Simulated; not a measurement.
# MnPt3: tests of the settings, part 4 of 4

This session on MnPt3 sets out to test the length of the Broyden history.

DFT PBEsol, scalar-relativistic, plane waves, PAW.

## Step 6: Length of the Broyden history set to 16

The input, input.yaml:

```yaml
crystal:
  lattice:
    - [3.897, 0.0, 0.0]
    - [0.0, 3.897, 0.0]
    - [0.0, 0.0, 3.897]
  atoms:
    - { symbol: Mn, position: [0.0, 0.0, 0.0], spin: 4.11 }
    - { symbol: Pt, position: [0.0, 0.5, 0.5], spin: 0.16 }
    - { symbol: Pt, position: [0.5, 0.0, 0.5], spin: 0.16 }
    - { symbol: Pt, position: [0.5, 0.5, 0.0], spin: 0.16 }
basis:
  ecutwfc: 420
kpoints:
  mp_grid: { grid: [12, 12, 12] }
hamiltonian:
  xc: pbesol
scf:
  occupations: { method: gaussian, width: 0.1 }
  mixing: { ndim: 16, algorithm: broyden }
  max_iter: 120
  lower_state_search: "off"
  initial_density: { chi_scale: 0, normalization: atom }
output:
  forces: true
  stress: true
  eigenvalues: true
  populations: true
magnetization:
  spin_polarized: true
```

Command:

```sh
$ dft run input.yaml --threads 1 --pin off --max-ram 2560MiB --backend cpu --events-out ev --progress --plain --runs-dir out
```

Log:

```text
Warning: RAYON_NUM_THREADS=1 ignored (pool sized by the plan → 1); use --threads N
Engine: dft, x86_64-unknown-linux-gnu
Pseudopotentials: kind: paw
Pseudopotential: Mn, paw, valence charge 15, recommended cutoff 420 eV (normal), Mn.paw
Pseudopotential: Pt, paw, valence charge 18, recommended cutoff 420 eV (normal), Pt.paw
Functional definition: PBEsol
  exchange = pbesol_x
  correlation = pbesol_c
Crystal: 4 atoms, lattice volume = 59.182 Å³
Basis set: ecut = 420 eV, 1189 PW (Γ), exchange–correlation on 54×54×54 points (8 copies of the dense FFT grid, shifted against one another)
Bands: 45, of which v1, the nominal top of the filled ones, is band 35 counted from 1 (34 counted from 0)
Symmetry: 48 space group operations
Space group: Pm-3m (ITA 221), of the structure as read, at distance tolerance 3.9e-5 Å
Magnetic group: BNS 221.92 (UNI 1594), of the structure as read, at distance tolerance 3.9e-5 Å
k-points: 84 of 1728
Non-local potential: Mn, projectors of the file, l = 0: 3, l = 1: 2, l = 2: 3, l = 3: 1
Non-local potential: Pt, projectors of the file, l = 0: 3, l = 1: 2, l = 2: 2, l = 3: 1
PAW form: soft (Blöchl's): semilocal exchange-correlation on the pseudo side does not see the compensation charge
PAW frozen core: Mn, regenerated for the run's functional, and the local potential with it (the file was generated under x = pbe(κ = 0.804, μ = 0.2195149727645171), c = pbe(β = 0.06672455060314922))
PAW frozen core: Pt, regenerated for the run's functional, and the local potential with it (the file was generated under x = pbe(κ = 0.804, μ = 0.2195149727645171), c = pbe(β = 0.06672455060314922))
PAW one-centre angular grid: Mn, 590 points (default); XC on 64 Gauss nodes
PAW one-centre angular grid: Pt, 590 points (default); XC on 64 Gauss nodes
Initial density: superposition of atomic densities (neutral atoms: chi_scale 0, normalization atom)
Starting moments: Σ|m| = 4.59 μB on 4 of 4 sites
Initial wavefunctions: pseudopotential atomic-orbital guess
Functional: x = pbesol(κ = 0.804, μ = 0.12345679012345678), c = pbesol(β = 0.046)
SCF iter   1: F=—  HF=-41024.735142 eV  |F-HF|=—  |Δ(HF+E_count)|=         —  Δρ=1.55e-1 (↑7.08e-2 ↓1.55e-1)  dr2=4.03e1  dr2_m=1.67e0  M=3.488 μB ∫|m|=3.532 μB  β_m=0.30  ethr=3.10e-3  ⟨swp⟩=5.4  Hψ=24283  notcnv=0  defer=111
preconditioner: auto → Kerker (q_TF=auto, 2.799 Å⁻¹)  [metal: Δε(μ)=0.008 eV  Ē_g=9.003 eV  σ=0.100 eV  W_gap=0.04  n_scr=26 (ndim 16)  ℏωp=29.4 eV  f_vac=0.000  D(μ)=4.13/eV (n_scr^D=32)]
spin=Collinear: Kerker preconditioning applied to the charge; magnetization (m = ρ↑ − ρ↓) channel mixes plain (no charge-response kernel on spin).
SCF iter   2: F=—  HF=-41022.570006 eV  |F-HF|=—  |Δ(HF+E_count)|=    2.17e0  Δρ=9.81e-2 (↑9.81e-2 ↓4.44e-2)  dr2=9.79e0  dr2_m=5.24e-1  M=3.474 μB ∫|m|=3.575 μB  β_m=0.30  ethr=3.10e-3  ⟨swp⟩=3.1  Hψ=14709  notcnv=0  defer=556  κ⁻¹=1.0e0(r=1)
SCF iter   3: F=—  HF=-41021.693671 eV  |F-HF|=—  |Δ(HF+E_count)|=   8.76e-1  Δρ=2.92e-2 (↑2.40e-2 ↓2.92e-2)  dr2=1.49e0  dr2_m=7.24e-2  M=4.140 μB ∫|m|=4.232 μB  β_m=1.00  ethr=3.10e-3  ⟨swp⟩=2.5  Hψ=13274  notcnv=0  defer=610  κ⁻¹=6.0e-3(r=2)
SCF iter   4: F=—  HF=-41021.373220 eV  |F-HF|=—  |Δ(HF+E_count)|=   3.20e-1  Δρ=1.19e-2 (↑1.19e-2 ↓9.01e-3)  dr2=4.81e-2  dr2_m=3.56e-2  M=4.195 μB ∫|m|=4.360 μB  β_m=0.30  ethr=2.16e-3  ⟨swp⟩=2.2  Hψ=12091  notcnv=0  defer=607  κ⁻¹=1.1e-4(r=3)
SCF iter   5: F=—  HF=-41021.414374 eV  |F-HF|=—  |Δ(HF+E_count)|=   4.12e-2  Δρ=8.81e-3 (↑5.37e-3 ↓8.81e-3)  dr2=2.71e-2  dr2_m=1.86e-2  M=4.184 μB ∫|m|=4.357 μB  β_m=0.30  ethr=6.96e-5  ⟨swp⟩=2.0  Hψ=9828  notcnv=0  defer=623  κ⁻¹=3.9e-5(r=4)
SCF iter   6: F=—  HF=-41021.434178 eV  |F-HF|=—  |Δ(HF+E_count)|=   1.98e-2  Δρ=6.25e-3 (↑3.73e-3 ↓6.25e-3)  dr2=5.87e-3  dr2_m=1.31e-2  M=4.189 μB ∫|m|=4.368 μB  β_m=1.20  ethr=3.93e-5  ⟨swp⟩=2.5  Hψ=12409  notcnv=0  defer=623
Mixer restart at iter 6: flushing history
spin-set hold released at iteration 6 (site moments contracting): the magnetisation degrees of freedom join the quasi-Newton model from the next iteration; the mixer history was flushed
SCF iter   7: F=—  HF=-41021.432097 eV  |F-HF|=—  |Δ(HF+E_count)|=   2.08e-3  Δρ=9.07e-4 (↑9.07e-4 ↓5.76e-4)  dr2=3.82e-4  dr2_m=7.38e-5  M=4.194 μB ∫|m|=4.389 μB  β_m=1.20  ethr=8.51e-6  ⟨swp⟩=2.0  Hψ=11557  notcnv=0  defer=623  κ⁻¹=1.0e0(r=1)
SCF iter   8: F=—  HF=-41021.443066 eV  |F-HF|=—  |Δ(HF+E_count)|=   1.10e-2  Δρ=7.70e-4 (↑7.70e-4 ↓4.41e-4)  dr2=2.97e-4  dr2_m=4.46e-5  M=4.193 μB ∫|m|=4.392 μB  β_m=1.20  ethr=5.53e-7  ⟨swp⟩=2.0  Hψ=12166  notcnv=0  defer=623  κ⁻¹=1.4e-3(r=2)
SCF iter   9: F=—  HF=-41021.454448 eV  |F-HF|=—  |Δ(HF+E_count)|=   1.14e-2  Δρ=2.18e-4 (↑2.18e-4 ↓2.16e-4)  dr2=6.95e-5  dr2_m=1.66e-6  M=4.194 μB ∫|m|=4.397 μB  β_m=1.20  ethr=4.30e-7  ⟨swp⟩=2.0  Hψ=12830  notcnv=0  defer=623  κ⁻¹=1.3e-3(r=3)
SCF iter  10: F=—  HF=-41021.455576 eV  |F-HF|=—  |Δ(HF+E_count)|=   1.13e-3  Δρ=1.28e-4 (↑1.24e-4 ↓1.28e-4)  dr2=3.77e-5  dr2_m=4.41e-8  M=4.195 μB ∫|m|=4.400 μB  β_m=1.20  ethr=1.01e-7  ⟨swp⟩=2.0  Hψ=12646  notcnv=0  defer=623  κ⁻¹=1.9e-4(r=4)
SCF iter  11: F=—  HF=-41021.455309 eV  |F-HF|=—  |Δ(HF+E_count)|=   2.68e-4  Δρ=1.27e-4 (↑1.27e-4 ↓7.96e-5)  dr2=1.32e-5  dr2_m=2.02e-6  M=4.194 μB ∫|m|=4.400 μB  β_m=1.20  ethr=5.47e-8  ⟨swp⟩=2.0  Hψ=12098  notcnv=0  defer=623  κ⁻¹=7.3e-5(r=5)
SCF iter  12: F=—  HF=-41021.455614 eV  |F-HF|=—  |Δ(HF+E_count)|=   3.06e-4  Δρ=2.71e-5 (↑2.71e-5 ↓2.55e-5)  dr2=1.20e-6  dr2_m=6.48e-9  M=4.194 μB ∫|m|=4.399 μB  β_m=1.20  ethr=1.91e-8  ⟨swp⟩=2.0  Hψ=12674  notcnv=0  defer=623  κ⁻¹=8.4e-6(r=6)
SCF iter  13: F=—  HF=-41021.455612 eV  |F-HF|=—  |Δ(HF+E_count)|=   2.17e-6  Δρ=1.84e-5 (↑1.71e-5 ↓1.84e-5)  dr2=2.08e-7  dr2_m=2.90e-8  M=4.193 μB ∫|m|=4.398 μB  β_m=1.20  ethr=1.74e-9  ⟨swp⟩=2.0  Hψ=12117  notcnv=0  defer=623  κ⁻¹=4.0e-6(r=7)
SCF iter  14: F=—  HF=-41021.455615 eV  |F-HF|=—  |Δ(HF+E_count)|=   2.24e-6  Δρ=1.15e-5 (↑1.15e-5 ↓7.75e-6)  dr2=1.93e-7  dr2_m=7.01e-9  M=4.194 μB ∫|m|=4.398 μB  β_m=1.20  ethr=1.45e-10  ⟨swp⟩=9.6  Hψ=36127  notcnv=0  κ⁻¹=4.7e-7(r=8)
iter 15 met the thresholds in force, and the SCF goes on: an eigenvalue changes by 0.87 meV, over its tolerance of 0.50 meV (output.eigenvalues, Limitations)
SCF iter  15: F=-41021.455615 eV  HF=-41021.455615 eV  |F-HF|=3.21e-8  |Δ(HF+E_count)|=   6.39e-8  Δρ=5.70e-6 (↑5.70e-6 ↓4.69e-6)  dr2=6.20e-8  dr2_m=4.76e-10  M=4.194 μB ∫|m|=4.399 μB  β_m=1.20  ethr=1.45e-10  ⟨swp⟩=2.0  Hψ=20892  notcnv=0  κ⁻¹=1.3e-7(r=9)
SCF iter  16: F=-41021.455615 eV  HF=-41021.455615 eV  |F-HF|=6.08e-9  |Δ(HF+E_count)|=   6.88e-9  Δρ=2.65e-6 (↑2.65e-6 ↓2.30e-6)  dr2=1.42e-8  dr2_m=7.38e-11  M=4.194 μB ∫|m|=4.399 μB  ethr=8.99e-11  ⟨swp⟩=1.4  Hψ=15410  notcnv=0
SCF 1 converged in 16 iterations: F = -41021.455615 eV  dr2 = 1.42e-8
this state was not tested for a lower state beside it, because the mixer in use, unlike msr1, does not test its closes by its own steps (another_mixer; see scf.mixing.algorithm and scf.lower_state_search)
SCF converged after 16 iterations
an eigenvalue changed by more than its tolerance at an iteration that met the thresholds in force, so the SCF went on 1 time: the last check found none over its tolerance
Magnetization: 4.1937 μB (36.5968 up, 32.4032 down)
Absolute magnetization: 4.4007 μB (∫|ρ↑−ρ↓|, with the PAW one-centre terms)
Spin contamination: 0.2153 ħ² per cell (⟨S²⟩ above its minimum at these occupations)
Per-site moments (μB) at R_I (Å): [(3.734350633941955, 1.1366829895921402), (0.14517874099960446, 1.1366829895921402), (0.14517874099960434, 1.1366829895921402), (0.14517874099960468, 1.1366829895921402)]
Free energy (F): -41021.455615 eV
Harris-Foulkes:  -41021.455615 eV  (|F-HF|=6.08e-9)
Internal energy: -41021.440165 eV  (E = F + TS)
E sigma→0 (E₀):  -41021.447890 eV
Entropy (-TS):   -0.015449 eV (-3.862 meV/atom)
Fermi energy:    21.340771 eV
--- Per-component energies (eV) ---
  E_band       = -636.673319
  E_kinetic    = 2215.027888
  E_local      = -6253.639627  (includes V_loc(G=0)·N_el)
  E_nonlocal   = 855.644663
  E_hartree    = 2386.720129
  E_xc         = -893.666121
  E_vxc        = -1051.991620  (∫ρ·V_xc dr)
  E_paw        = -29222.226402  (= ΣΔE_a)
  E_vpaw       = -1175.151440  (= ΣTr[D̂ρ^β])
  E_aug_tail   = 0.000526  (compensation charges beyond the density's cutoff)
  E_ewald      = -10110.331814
  E_core_change = 1.030594  (= ΣΔE_core)
  E_smearing   = -0.015449  (= −TS)
  E_closure    = -0.000000  (closes the sum)
  Σ components = -41021.455615   (vs F -41021.455615, Δ=0.00e0)
--- Forces (eV/Å), atoms counted from 1 ---
  atom   1  Mn     0.00000000     0.00000000    -0.00000000
  atom   2  Pt     0.00000000    -0.00000000     0.00000000
  atom   3  Pt     0.00000000    -0.00000000     0.00000000
  atom   4  Pt     0.00000000    -0.00000000    -0.00000000
  max |Σ_I F_I| component: 2.53e-28 eV/Å
--- Stress (GPa, compression-positive) ---
       -4.429071       0.000000       0.000000
        0.000000      -4.429071       0.000000
        0.000000       0.000000      -4.429071
  P = ⅓ Tr σ = -4.4291 GPa (-44.291 kbar)
--- Band table (eV; the first three rows and the last of 168) ---
  k-point 0 ↑: bands = ["-77.2111", "-77.1746", "-77.1746", "-59.3590", "-31.5693", "-31.5693", "-31.5693", "-31.3294", "-31.3294", "-31.3294", "-31.2271", "-31.2271", "-31.2271", "-28.2186", "-28.2186", "-28.2186", "11.4913", "14.3213", "14.9350", "14.9350", "15.1433", "15.1433", "15.1433", "17.9897", "17.9897", "17.9897", "19.7562", "19.7562", "20.9776", "20.9776", "21.1796", "21.1796", "21.1796", "21.4557", "21.9173", "21.9173", "21.9173", "23.0447", "23.0447", "23.0447", "29.7177", "29.7177", "31.4837", "32.3179", "32.3179"]
  k-point 1 ↑: bands = ["-77.2105", "-77.1752", "-77.1746", "-59.3590", "-31.5660", "-31.5660", "-31.5637", "-31.3303", "-31.3303", "-31.3296", "-31.2331", "-31.2294", "-31.2294", "-28.2191", "-28.2188", "-28.2188", "11.5821", "14.3803", "14.9625", "15.0075", "15.1766", "15.1967", "15.1967", "17.9369", "18.0264", "18.0264", "19.7024", "19.7755", "20.8896", "20.8896", "20.8908", "20.9433", "21.1787", "21.3749", "21.5579", "21.5579", "21.9175", "22.6037", "23.6467", "23.6467", "29.6619", "29.9012", "31.5930", "32.3743", "32.3743"]
  k-point 2 ↑: bands = ["-77.2089", "-77.1768", "-77.1746", "-59.3590", "-31.5566", "-31.5566", "-31.5473", "-31.3332", "-31.3332", "-31.3303", "-31.2505", "-31.2359", "-31.2359", "-28.2205", "-28.2193", "-28.2193", "11.8499", "14.5479", "15.0364", "15.2184", "15.2743", "15.3562", "15.3562", "17.7867", "18.1342", "18.1342", "19.5449", "19.8321", "20.1514", "20.1514", "20.6462", "20.8180", "21.1581", "21.1581", "21.1651", "21.1762", "21.5847", "21.9182", "24.6666", "24.6666", "29.5074", "29.8141", "32.2898", "32.2898", "32.5672"]
  k-point 83 ↓: bands = ["-77.0888", "-77.0888", "-77.0888", "-55.3233", "-31.5954", "-31.3854", "-31.3854", "-31.3854", "-31.1602", "-31.1602", "-31.0910", "-31.0910", "-31.0910", "-24.2624", "-24.2624", "-24.2624", "14.6496", "14.6496", "14.6496", "14.8361", "17.5530", "17.5530", "17.5530", "18.5682", "18.5682", "18.5682", "19.3289", "19.3289", "20.8951", "20.9781", "20.9781", "20.9781", "21.5938", "21.5938", "21.5938", "23.2939", "23.2939", "23.2939", "23.6858", "23.6858", "27.2943", "27.2943", "27.2943", "29.6522", "36.1003"]
--- Löwdin populations: 4 sites ---
  site symbol       q [e]    m [muB]
     0     Mn     14.4670     3.8383
     1     Pt     17.9534     0.1383
     2     Pt     17.9534     0.1383
     3     Pt     17.9534     0.1383
  spilling = 0.009753 (of n_electrons = 69.000000)
```

Wall time 35 s (1 thread of Intel Xeon Platinum 8124M at 3.00GHz (Skylake/Cascade Lake), shared host); peak memory 0.58 GiB.

Result: -10255.3620 eV/atom at zero smearing, pressure -4.43 GPa and no gap on the mesh. Site moments in spheres: Mn +3.73, Pt +0.15 (×3) μB; cell moment 4.19 μB. The log warns that the state wasn't tested for a lower one.

## Step 7: What the length of the Broyden history changes

All start from plain superposed atomic densities. The mixer is switched to Broyden's for this series.

```csv
length of the Broyden history,converged,SCF cycles,energy above the lowest (meV/atom),CPU time
2,yes,17,0.00,30 s
3,yes,18,0.00,38 s
8,yes,16,0.00,35 s
16,yes,16,0.00,35 s
```

Times: CPU seconds on a shared machine, a rough guide.

Residual dr2 (eV) at cycles 1, 3, 5 and 9:

```
length of the Broyden history        1        3        5        9
                            2  4.0e+01  1.5e+00  2.3e-02  5.3e-04
                            3  4.0e+01  1.5e+00  2.7e-02  8.1e-05
                            8  4.0e+01  1.5e+00  2.7e-02  6.9e-05
                           16  4.0e+01  1.5e+00  2.7e-02  6.9e-05
```

## Step 8: Outcome

What follows sums up all 4 parts.

| quantity | value |
| --- | --- |
| fewest cycles, length of the Broyden history | 16 with 8 and 16 |

In words: Cycles by length of the Broyden history: 16 for 8 and 16, up to 18 for 3. All converged runs end on the same energy: here the setting changes the path, not the answer. The runs treat Pt without spin-orbit coupling.
